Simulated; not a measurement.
**Ga3Se: convergence and cost**

The task, for Ga3Se: see how the mixing preconditioner moves the results, then sweep the SCF method.

Method: DFT PBEsol, scalar-relativistic, plane waves, PAW.

2 further runs of the same task are left out: 1 that didn't finish, 1 set aside as unsound or not needed.

## Step 1: The system as given

It takes space group Pm-3m (No. 221, cubic). The conventional cell has a = 4.432 Å, b = 4.432 Å, c = 4.432 Å, α = 90.00°, β = 90.00°, γ = 90.00°. Around Ga (site symmetry 4/mmm) lie 8 Ga at 3.13 Å and 4 Se at 3.13 Å. Around Se (site symmetry m-3m) lie 12 Ga at 3.13 Å.

Coordinates:

```xyz
4
Lattice="4.4325 0.0000 0.0000 0.0000 4.4325 0.0000 0.0000 0.0000 4.4325" Properties=species:S:1:pos:R:3 pbc="T T T"
Ga    0.0000    2.2162    2.2162
Ga    2.2162    0.0000    2.2162
Ga    2.2162    2.2162    0.0000
Se    0.0000    0.0000    0.0000
```

The structure comes from the Materials Project (structure only); it is used as listed.

## Step 2: The base run, which the others are set against

input.yaml reads:

```yaml
crystal:
  lattice:
    - [4.432465, 0.0, 0.0]
    - [0.0, 4.432465, 0.0]
    - [0.0, 0.0, 4.432465]
  atoms:
    - { symbol: Ga, position: [0.0, 0.5, 0.5] }
    - { symbol: Ga, position: [0.5, 0.0, 0.5] }
    - { symbol: Ga, position: [0.5, 0.5, 0.0] }
    - { symbol: Se, position: [0.0, 0.0, 0.0] }
basis:
  ecutwfc: 420
kpoints:
  mp_grid: { grid: [10, 10, 10] }
hamiltonian:
  xc: pbesol
scf:
  occupations: { method: gaussian, width: 0.1 }
output:
  forces: true
  stress: true
  eigenvalues: true
  populations: true
  write_density: true
  write_potential: true
  elf: true
  volumetric_format: npy
```

Its results, from an earlier run: -4163.4593 eV/atom at zero smearing, pressure -3.65 GPa, largest force 0.000 eV/Å, no gap on the mesh, in 7 SCF cycles and 11 s.

## Step 3: Mixing preconditioner: none

Changes to input.yaml since step 2:

```diff
@@ -18,2 +18,6 @@
   occupations: { method: gaussian, width: 0.1 }
+  mixing: { preconditioner: none }
+  max_iter: 120
+  lower_state_search: "off"
+  initial_density: { chi_scale: 0, normalization: atom }
 output:
@@ -22,6 +26 @@
   eigenvalues: true
-  populations: true
-  write_density: true
-  write_potential: true
-  elf: true
-  volumetric_format: npy
```

On the command line:

```sh
> dft run input.yaml --threads 1 --pin off --max-ram 2560MiB --backend cpu --events-out ev --progress --plain --runs-dir out
```

Log (excerpt; [...] marks lines left out):

```text
Warning: RAYON_NUM_THREADS=1 ignored (pool sized by the plan → 1); use --threads N
[...]
Pseudopotentials: kind: paw
Pseudopotential: Ga, paw, valence charge 13, recommended cutoff 420 eV (normal), Ga.paw
Pseudopotential: Se, paw, valence charge 16, recommended cutoff 420 eV (normal), Se.paw
Functional definition: PBEsol
[...]
Crystal: 4 atoms, lattice volume = 87.084 Å³
Basis set: ecut = 420 eV, 1743 PW (Γ), exchange–correlation on 60×60×60 points (8 copies of the dense FFT grid, shifted against one another)
Bands: 33, of which v1, the nominal top of the filled ones, is band 28 counted from 1 (27 counted from 0)
Symmetry: 48 space group operations
Space group: Pm-3m (ITA 221), of the structure as read, at distance tolerance 4.4e-5 Å
k-points: 56 of 1000
[...]
SCF iter   1: F=—  HF=-16653.998292 eV  |F-HF|=—  |Δ(HF+E_count)|=         —  Δρ=1.58e-2  dr2=4.81e-1  ethr=3.10e-3  ⟨swp⟩=6.5  Hψ=6435  notcnv=0
[...]
SCF iter   7: F=-16653.843274 eV  HF=-16653.843274 eV  |F-HF|=5.82e-11  |Δ(HF+E_count)|=   2.12e-7  Δρ=2.67e-6  dr2=3.59e-9  ethr=1.82e-10  ⟨swp⟩=6.6  Hψ=8633  notcnv=0
[...]
SCF converged after 7 iterations
Free energy (F): -16653.843274 eV
[...]
E sigma→0 (E₀):  -16653.837251 eV
Entropy (-TS):   -0.012045 eV (-3.011 meV/atom)
Fermi energy:    8.491184 eV
[...]
--- Forces (eV/Å), atoms counted from 1 ---
  atom   1  Ga     0.00000000     0.00000000     0.00000000
  atom   2  Ga     0.00000000    -0.00000000    -0.00000000
  atom   3  Ga     0.00000000    -0.00000000    -0.00000000
  atom   4  Se    -0.00000000     0.00000000    -0.00000000
[...]
--- Stress (GPa, compression-positive) ---
       -3.649183      -0.000000       0.000000
        0.000000      -3.649183       0.000000
        0.000000       0.000000      -3.649183
  P = ⅓ Tr σ = -3.6492 GPa (-36.492 kbar)
--- Band table (eV; the first three rows and the last of 56) ---
[...]
```

It took 7 s on 1 thread of Intel Xeon at 2.70GHz, shared host; peak memory 0.42 GiB.

This run gives -4163.4593 eV/atom at zero smearing, pressure -3.65 GPa and no gap on the mesh.

## Step 4: Mixing preconditioner: kerker

Changes to input.yaml since step 3:

```diff
@@ -18,3 +18,3 @@
   occupations: { method: gaussian, width: 0.1 }
-  mixing: { preconditioner: none }
+  mixing: { preconditioner: kerker }
   max_iter: 120
```

On the command line:

```sh
> dft run input.yaml --threads 1 --pin off --max-ram 2560MiB --backend cpu --events-out ev --progress --plain --runs-dir out
```

Log (excerpt; [...] marks lines left out):

```text
Warning: RAYON_NUM_THREADS=1 ignored (pool sized by the plan → 1); use --threads N
[...]
[... 4 set-up lines as earlier in the session ...]
[...]
Crystal: 4 atoms, lattice volume = 87.084 Å³
Basis set: ecut = 420 eV, 1743 PW (Γ), exchange–correlation on 60×60×60 points (8 copies of the dense FFT grid, shifted against one another)
Bands: 33, of which v1, the nominal top of the filled ones, is band 28 counted from 1 (27 counted from 0)
[... 2 set-up lines as earlier in the session ...]
k-points: 56 of 1000
[...]
SCF iter   1: F=—  HF=-16653.998292 eV  |F-HF|=—  |Δ(HF+E_count)|=         —  Δρ=1.58e-2  dr2=4.81e-1  ethr=3.10e-3  ⟨swp⟩=6.5  Hψ=6435  notcnv=0
[...]
SCF iter   9: F=-16653.843274 eV  HF=-16653.843274 eV  |F-HF|=8.90e-9  |Δ(HF+E_count)|=   9.26e-8  Δρ=3.54e-6  dr2=1.71e-8  ethr=1.82e-10  ⟨swp⟩=7.8  Hψ=7258  notcnv=0
[...]
SCF converged after 9 iterations
Free energy (F): -16653.843274 eV
[...]
E sigma→0 (E₀):  -16653.837251 eV
Entropy (-TS):   -0.012045 eV (-3.011 meV/atom)
Fermi energy:    8.491164 eV
[...]
--- Forces (eV/Å), atoms counted from 1 ---
  atom   1  Ga     0.00000000    -0.00000000    -0.00000000
  atom   2  Ga     0.00000000    -0.00000000     0.00000000
  atom   3  Ga     0.00000000    -0.00000000     0.00000000
  atom   4  Se     0.00000000    -0.00000000    -0.00000000
[...]
--- Stress (GPa, compression-positive) ---
       -3.649274       0.000000      -0.000000
        0.000000      -3.649274       0.000000
       -0.000000       0.000000      -3.649274
  P = ⅓ Tr σ = -3.6493 GPa (-36.493 kbar)
--- Band table (eV; the first three rows and the last of 56) ---
[...]
```

It took 7.4 s on 1 thread of Intel Xeon at 2.70GHz, shared host; peak memory 0.42 GiB.

Result: -4163.4593 eV/atom at zero smearing, pressure -3.65 GPa and no gap on the mesh.

## Step 5: Mixing preconditioner: kerker-dos

Changes to input.yaml since step 4:

```diff
@@ -18,3 +18,3 @@
   occupations: { method: gaussian, width: 0.1 }
-  mixing: { preconditioner: kerker }
+  mixing: { preconditioner: kerker_dos }
   max_iter: 120
```

On the command line:

```sh
> dft run input.yaml --threads 1 --pin off --max-ram 2560MiB --backend cpu --events-out ev --progress --plain --runs-dir out
```

Log (excerpt; [...] marks lines left out):

```text
Warning: RAYON_NUM_THREADS=1 ignored (pool sized by the plan → 1); use --threads N
[...]
[... 4 set-up lines as earlier in the session ...]
[...]
Crystal: 4 atoms, lattice volume = 87.084 Å³
Basis set: ecut = 420 eV, 1743 PW (Γ), exchange–correlation on 60×60×60 points (8 copies of the dense FFT grid, shifted against one another)
Bands: 33, of which v1, the nominal top of the filled ones, is band 28 counted from 1 (27 counted from 0)
[... 2 set-up lines as earlier in the session ...]
k-points: 56 of 1000
[...]
SCF iter   1: F=—  HF=-16653.998292 eV  |F-HF|=—  |Δ(HF+E_count)|=         —  Δρ=1.58e-2  dr2=4.81e-1  ethr=3.10e-3  ⟨swp⟩=6.5  Hψ=6435  notcnv=0
[...]
SCF iter   9: F=-16653.843274 eV  HF=-16653.843274 eV  |F-HF|=1.23e-9  |Δ(HF+E_count)|=   2.73e-8  Δρ=1.65e-6  dr2=2.82e-9  ethr=1.82e-10  ⟨swp⟩=7.8  Hψ=7069  notcnv=0
[...]
SCF converged after 9 iterations
Free energy (F): -16653.843274 eV
[...]
E sigma→0 (E₀):  -16653.837251 eV
Entropy (-TS):   -0.012045 eV (-3.011 meV/atom)
Fermi energy:    8.491174 eV
[...]
--- Forces (eV/Å), atoms counted from 1 ---
  atom   1  Ga     0.00000000     0.00000000    -0.00000000
  atom   2  Ga     0.00000000    -0.00000000     0.00000000
  atom   3  Ga     0.00000000    -0.00000000     0.00000000
  atom   4  Se    -0.00000000     0.00000000     0.00000000
[...]
--- Stress (GPa, compression-positive) ---
       -3.649193       0.000000       0.000000
        0.000000      -3.649193       0.000000
        0.000000       0.000000      -3.649193
  P = ⅓ Tr σ = -3.6492 GPa (-36.492 kbar)
--- Band table (eV; the first three rows and the last of 56) ---
[...]
```

Wall time 7.6 s (1 thread of Intel Xeon at 2.70GHz, shared host); peak memory 0.42 GiB.

This run gives -4163.4593 eV/atom at zero smearing, pressure -3.65 GPa and no gap on the mesh.

## Step 6: Mixing preconditioner set to local-kerker

Changes to input.yaml since step 5:

```diff
@@ -18,3 +18,3 @@
   occupations: { method: gaussian, width: 0.1 }
-  mixing: { preconditioner: kerker_dos }
+  mixing: { preconditioner: local_kerker }
   max_iter: 120
```

On the command line:

```sh
> dft run input.yaml --threads 1 --pin off --max-ram 2560MiB --backend cpu --events-out ev --progress --plain --runs-dir out
```

Log (excerpt; [...] marks lines left out):

```text
Warning: RAYON_NUM_THREADS=1 ignored (pool sized by the plan → 1); use --threads N
[...]
[... 4 set-up lines as earlier in the session ...]
[...]
Crystal: 4 atoms, lattice volume = 87.084 Å³
Basis set: ecut = 420 eV, 1743 PW (Γ), exchange–correlation on 60×60×60 points (8 copies of the dense FFT grid, shifted against one another)
Bands: 33, of which v1, the nominal top of the filled ones, is band 28 counted from 1 (27 counted from 0)
[... 2 set-up lines as earlier in the session ...]
k-points: 56 of 1000
[...]
SCF iter   1: F=—  HF=-16653.998292 eV  |F-HF|=—  |Δ(HF+E_count)|=         —  Δρ=1.58e-2  dr2=4.81e-1  ethr=3.10e-3  ⟨swp⟩=6.5  Hψ=6435  notcnv=0
[...]
SCF iter   8: F=-16653.843274 eV  HF=-16653.843274 eV  |F-HF|=4.35e-9  |Δ(HF+E_count)|=   1.66e-8  Δρ=3.07e-6  dr2=3.43e-9  ethr=1.82e-10  ⟨swp⟩=7.8  Hψ=7778  notcnv=0
[...]
SCF converged after 8 iterations
Free energy (F): -16653.843274 eV
[...]
E sigma→0 (E₀):  -16653.837251 eV
Entropy (-TS):   -0.012045 eV (-3.011 meV/atom)
Fermi energy:    8.491185 eV
[...]
--- Forces (eV/Å), atoms counted from 1 ---
  atom   1  Ga     0.00000000     0.00000000     0.00000000
  atom   2  Ga    -0.00000000    -0.00000000     0.00000000
  atom   3  Ga    -0.00000000    -0.00000000     0.00000000
  atom   4  Se    -0.00000000     0.00000000     0.00000000
[...]
--- Stress (GPa, compression-positive) ---
       -3.649150       0.000000       0.000000
        0.000000      -3.649150       0.000000
        0.000000       0.000000      -3.649150
  P = ⅓ Tr σ = -3.6491 GPa (-36.491 kbar)
--- Band table (eV; the first three rows and the last of 56) ---
[...]
```

Wall time 7.1 s (1 thread of Intel Xeon at 2.70GHz, shared host); peak memory 0.42 GiB.

This run gives -4163.4593 eV/atom at zero smearing, pressure -3.65 GPa and no gap on the mesh.

## Step 7: The sweep of the mixing preconditioner side by side

All start from plain superposed atomic densities.

```
mixing preconditioner  converged  SCF cycles  energy above the lowest (meV/atom)  CPU time
                 none        yes           7                                0.00     6.9 s
               kerker        yes           9                                0.00     7.4 s
           kerker-dos        yes           9                                0.00     7.6 s
         local-kerker        yes           8                                0.00     7.1 s
```

CPU times come from a shared host, so they are rough.

Residual dr2 (eV) at cycles 1, 3, 5 and 9:

```csv
mixing preconditioner,1,3,5,9
none,4.8e-01,1.6e-02,5.6e-05,done
kerker,4.8e-01,2.6e-02,1.9e-04,1.7e-08
kerker-dos,4.8e-01,1.8e-02,1.1e-04,2.8e-09
local-kerker,4.8e-01,1.6e-02,7.7e-05,done
```

## Step 8: SCF method: broyden

Changes to input.yaml since step 6:

```diff
@@ -18,3 +18,3 @@
   occupations: { method: gaussian, width: 0.1 }
-  mixing: { preconditioner: local_kerker }
+  mixing: { algorithm: broyden }
   max_iter: 120
```

On the command line:

```sh
> dft run input.yaml --threads 1 --pin off --max-ram 2560MiB --backend cpu --events-out ev --progress --plain --runs-dir out
```

Log (excerpt; [...] marks lines left out):

```text
Warning: RAYON_NUM_THREADS=1 ignored (pool sized by the plan → 1); use --threads N
[...]
[... 4 set-up lines as earlier in the session ...]
[...]
Crystal: 4 atoms, lattice volume = 87.084 Å³
Basis set: ecut = 420 eV, 1743 PW (Γ), exchange–correlation on 60×60×60 points (8 copies of the dense FFT grid, shifted against one another)
Bands: 33, of which v1, the nominal top of the filled ones, is band 28 counted from 1 (27 counted from 0)
[... 2 set-up lines as earlier in the session ...]
k-points: 56 of 1000
[...]
SCF iter   1: F=—  HF=-16653.998259 eV  |F-HF|=—  |Δ(HF+E_count)|=         —  Δρ=1.58e-2  dr2=4.81e-1  ethr=3.10e-3  ⟨swp⟩=6.5  Hψ=6435  notcnv=0
[...]
SCF converged after 11 iterations
Stability not checked: this state was not tested for a lower state beside it, because the mixer in use, unlike msr1, does not test its closes by its own steps (another_mixer; see scf.mixing.algorithm and scf.lower_state_search)
Free energy (F): -16653.843274 eV
[...]
E sigma→0 (E₀):  -16653.837251 eV
Entropy (-TS):   -0.012045 eV (-3.011 meV/atom)
Fermi energy:    8.491174 eV
[...]
--- Forces (eV/Å), atoms counted from 1 ---
  atom   1  Ga     0.00000000    -0.00000000     0.00000000
  atom   2  Ga    -0.00000000    -0.00000000     0.00000000
  atom   3  Ga     0.00000000    -0.00000000    -0.00000000
  atom   4  Se    -0.00000000    -0.00000000    -0.00000000
[...]
--- Stress (GPa, compression-positive) ---
       -3.649214       0.000000       0.000000
        0.000000      -3.649214       0.000000
       -0.000000       0.000000      -3.649214
  P = ⅓ Tr σ = -3.6492 GPa (-36.492 kbar)
--- Band table (eV; the first three rows and the last of 56) ---
[...]
```

Wall time 8.7 s (1 thread of Intel Xeon at 2.70GHz, shared host); peak memory 0.42 GiB.

This run gives -4163.4593 eV/atom at zero smearing, pressure -3.65 GPa and no gap on the mesh.

## Step 9: SCF method: msr1

Changes to input.yaml since step 8:

```diff
@@ -18,3 +18,3 @@
   occupations: { method: gaussian, width: 0.1 }
-  mixing: { algorithm: broyden }
+  mixing: { algorithm: msr1 }
   max_iter: 120
```

On the command line:

```sh
> dft run input.yaml --threads 1 --pin off --max-ram 2560MiB --backend cpu --events-out ev --progress --plain --runs-dir out
```

Log (excerpt; [...] marks lines left out):

```text
Warning: RAYON_NUM_THREADS=1 ignored (pool sized by the plan → 1); use --threads N
[...]
[... 4 set-up lines as earlier in the session ...]
[...]
Crystal: 4 atoms, lattice volume = 87.084 Å³
Basis set: ecut = 420 eV, 1743 PW (Γ), exchange–correlation on 60×60×60 points (8 copies of the dense FFT grid, shifted against one another)
Bands: 33, of which v1, the nominal top of the filled ones, is band 28 counted from 1 (27 counted from 0)
[... 2 set-up lines as earlier in the session ...]
k-points: 56 of 1000
[...]
SCF iter   1: F=—  HF=-16653.998292 eV  |F-HF|=—  |Δ(HF+E_count)|=         —  Δρ=1.58e-2  dr2=4.81e-1  ethr=3.10e-3  ⟨swp⟩=6.5  Hψ=6435  notcnv=0
[...]
SCF iter   9: F=-16653.843274 eV  HF=-16653.843274 eV  |F-HF|=8.90e-9  |Δ(HF+E_count)|=   9.26e-8  Δρ=3.54e-6  dr2=1.71e-8  ethr=1.82e-10  ⟨swp⟩=7.8  Hψ=7258  notcnv=0
[...]
SCF converged after 9 iterations
Free energy (F): -16653.843274 eV
[...]
E sigma→0 (E₀):  -16653.837251 eV
Entropy (-TS):   -0.012045 eV (-3.011 meV/atom)
Fermi energy:    8.491164 eV
[...]
--- Forces (eV/Å), atoms counted from 1 ---
  atom   1  Ga     0.00000000    -0.00000000    -0.00000000
  atom   2  Ga     0.00000000    -0.00000000     0.00000000
  atom   3  Ga     0.00000000    -0.00000000     0.00000000
  atom   4  Se     0.00000000    -0.00000000    -0.00000000
[...]
--- Stress (GPa, compression-positive) ---
       -3.649274       0.000000      -0.000000
        0.000000      -3.649274       0.000000
       -0.000000       0.000000      -3.649274
  P = ⅓ Tr σ = -3.6493 GPa (-36.493 kbar)
--- Band table (eV; the first three rows and the last of 56) ---
[...]
```

It took 7.3 s on 1 thread of Intel Xeon at 2.70GHz, shared host; peak memory 0.42 GiB.

Read-out: -4163.4593 eV/atom at zero smearing, pressure -3.65 GPa and no gap on the mesh.

## Step 10: SCF method set to direct-min

Changes to input.yaml since step 9:

```diff
@@ -18,6 +18,3 @@
   occupations: { method: gaussian, width: 0.1 }
-  mixing: { algorithm: msr1 }
-  max_iter: 120
-  lower_state_search: "off"
-  initial_density: { chi_scale: 0, normalization: atom }
+  algorithm: direct_min
 output:
```

On the command line:

```sh
> dft run input.yaml --threads 1 --pin off --max-ram 2560MiB --backend cpu --events-out ev --progress --plain --runs-dir out
```

Log (excerpt; [...] marks lines left out):

```text
Warning: RAYON_NUM_THREADS=1 ignored (pool sized by the plan → 1); use --threads N
[...]
[... 4 set-up lines as earlier in the session ...]
[...]
Crystal: 4 atoms, lattice volume = 87.084 Å³
Basis set: ecut = 420 eV, 1743 PW (Γ), exchange–correlation on 60×60×60 points (8 copies of the dense FFT grid, shifted against one another)
Bands: 33, of which v1, the nominal top of the filled ones, is band 28 counted from 1 (27 counted from 0)
[... 2 set-up lines as earlier in the session ...]
k-points: 56 of 1000
[...]
SCF iter   1: F=—  HF=-16653.846440 eV  |F-HF|=—  |Δ(HF+E_count)|=         —  Δρ=2.67e-3  dr2=1.30e-2  ethr=1.77e-3  ⟨swp⟩=5.4  Hψ=6863  notcnv=0
[...]
SCF converged after 7 iterations
Stability not checked: this state was not tested for a lower state beside it, because a direct minimisation reached the state, and no test of it is asked (direct_minimisation; see scf.lower_state_search)
Free energy (F): -16653.843274 eV
[...]
E sigma→0 (E₀):  -16653.837251 eV
Entropy (-TS):   -0.012045 eV (-3.011 meV/atom)
Fermi energy:    8.491182 eV
[...]
--- Forces (eV/Å), atoms counted from 1 ---
  atom   1  Ga     0.00000000    -0.00000000     0.00000000
  atom   2  Ga     0.00000000    -0.00000000    -0.00000000
  atom   3  Ga     0.00000000     0.00000000     0.00000000
  atom   4  Se     0.00000000    -0.00000000     0.00000000
[...]
--- Stress (GPa, compression-positive) ---
       -3.649118       0.000000       0.000000
       -0.000000      -3.649118       0.000000
        0.000000       0.000000      -3.649118
  P = ⅓ Tr σ = -3.6491 GPa (-36.491 kbar)
--- Band table (eV; the first three rows and the last of 56) ---
[...]
```

Wall time 34 s (1 thread of Intel Xeon at 2.70GHz, shared host); peak memory 0.66 GiB.

This run gives -4163.4593 eV/atom at zero smearing, pressure -3.65 GPa and no gap on the mesh.

## Step 11: SCF method: davidson

Changes to input.yaml since step 10:

```diff
@@ -18,3 +18,3 @@
   occupations: { method: gaussian, width: 0.1 }
-  algorithm: direct_min
+  eigensolver: { kind: davidson }
 output:
```

On the command line:

```sh
> dft run input.yaml --threads 1 --pin off --max-ram 2560MiB --backend cpu --events-out ev --progress --plain --runs-dir out
```

Log (excerpt; [...] marks lines left out):

```text
Warning: RAYON_NUM_THREADS=1 ignored (pool sized by the plan → 1); use --threads N
[...]
[... 4 set-up lines as earlier in the session ...]
[...]
Crystal: 4 atoms, lattice volume = 87.084 Å³
Basis set: ecut = 420 eV, 1743 PW (Γ), exchange–correlation on 60×60×60 points (8 copies of the dense FFT grid, shifted against one another)
Bands: 33, of which v1, the nominal top of the filled ones, is band 28 counted from 1 (27 counted from 0)
[... 2 set-up lines as earlier in the session ...]
k-points: 56 of 1000
[...]
SCF iter   1: F=—  HF=-16653.846472 eV  |F-HF|=—  |Δ(HF+E_count)|=         —  Δρ=2.67e-3  dr2=1.30e-2  ethr=1.77e-3  ⟨swp⟩=5.4  Hψ=6863  notcnv=0
[...]
SCF iter   9: F=-16653.843274 eV  HF=-16653.843274 eV  |F-HF|=1.83e-8  |Δ(HF+E_count)|=   1.53e-7  Δρ=3.55e-6  dr2=6.38e-9  ethr=1.16e-11  ⟨swp⟩=3.9  Hψ=9076  notcnv=0
[...]
SCF converged after 9 iterations
Free energy (F): -16653.843274 eV
[...]
E sigma→0 (E₀):  -16653.837251 eV
Entropy (-TS):   -0.012045 eV (-3.011 meV/atom)
Fermi energy:    8.491167 eV
[...]
--- Forces (eV/Å), atoms counted from 1 ---
  atom   1  Ga     0.00000000     0.00000000    -0.00000000
  atom   2  Ga    -0.00000000    -0.00000000     0.00000000
  atom   3  Ga     0.00000000    -0.00000000    -0.00000000
  atom   4  Se    -0.00000000     0.00000000    -0.00000000
[...]
--- Stress (GPa, compression-positive) ---
       -3.649107       0.000000       0.000000
        0.000000      -3.649107       0.000000
        0.000000       0.000000      -3.649107
  P = ⅓ Tr σ = -3.6491 GPa (-36.491 kbar)
--- Band table (eV; the first three rows and the last of 56) ---
[...]
```

It took 11 s on 1 thread of Intel Xeon at 2.70GHz, shared host; peak memory 0.42 GiB.

This run gives -4163.4593 eV/atom at zero smearing, pressure -3.65 GPa and no gap on the mesh.

## Step 12: What the SCF method changes

Broyden and MSR1 are mixers and start from plain atomic densities here; direct minimisation and the Davidson eigensolver start from the program's default start, so the two pairs are not like for like.

```csv
SCF method,converged,SCF cycles,energy above the lowest (meV/atom),CPU time
broyden,yes,11,0.00,8.7 s
msr1,yes,9,0.00,7.3 s
direct-min,yes,7,0.00,34 s
davidson,yes,9,0.00,11 s
```

CPU times come from a shared host, so they are rough.

Residual dr2 (eV) at cycles 1, 3, 5 and 9:

| SCF method | 1 | 3 | 5 | 9 |
| --- | --- | --- | --- | --- |
| broyden | 4.8e-01 | 1.7e-02 | 2.6e-04 | 4.8e-07 |
| msr1 | 4.8e-01 | 2.6e-02 | 1.9e-04 | 1.7e-08 |
| direct-min | 1.3e-02 | 4.2e-04 | 3.3e-07 | done |
| davidson | 1.3e-02 | 4.9e-04 | 1.3e-05 | 6.4e-09 |

## Step 13: Summary of results

| quantity | value |
| --- | --- |
| fewest cycles, mixing preconditioner | 7 with none |
| fewest cycles, SCF method | 7 with direct-min |

What this shows: Cycles by mixing preconditioner: 7 for none, up to 9 for kerker and kerker-dos. All converged runs end on the same energy: here the setting changes the path, not the answer. Cycles by SCF method: 7 for direct-min, up to 11 for broyden. Cycles differ in cost: the least time, 7.3 s, goes to msr1, and the two pairs had different starts. The final runs have no spin polarisation, so no magnetic state was tried and one may lie lower.
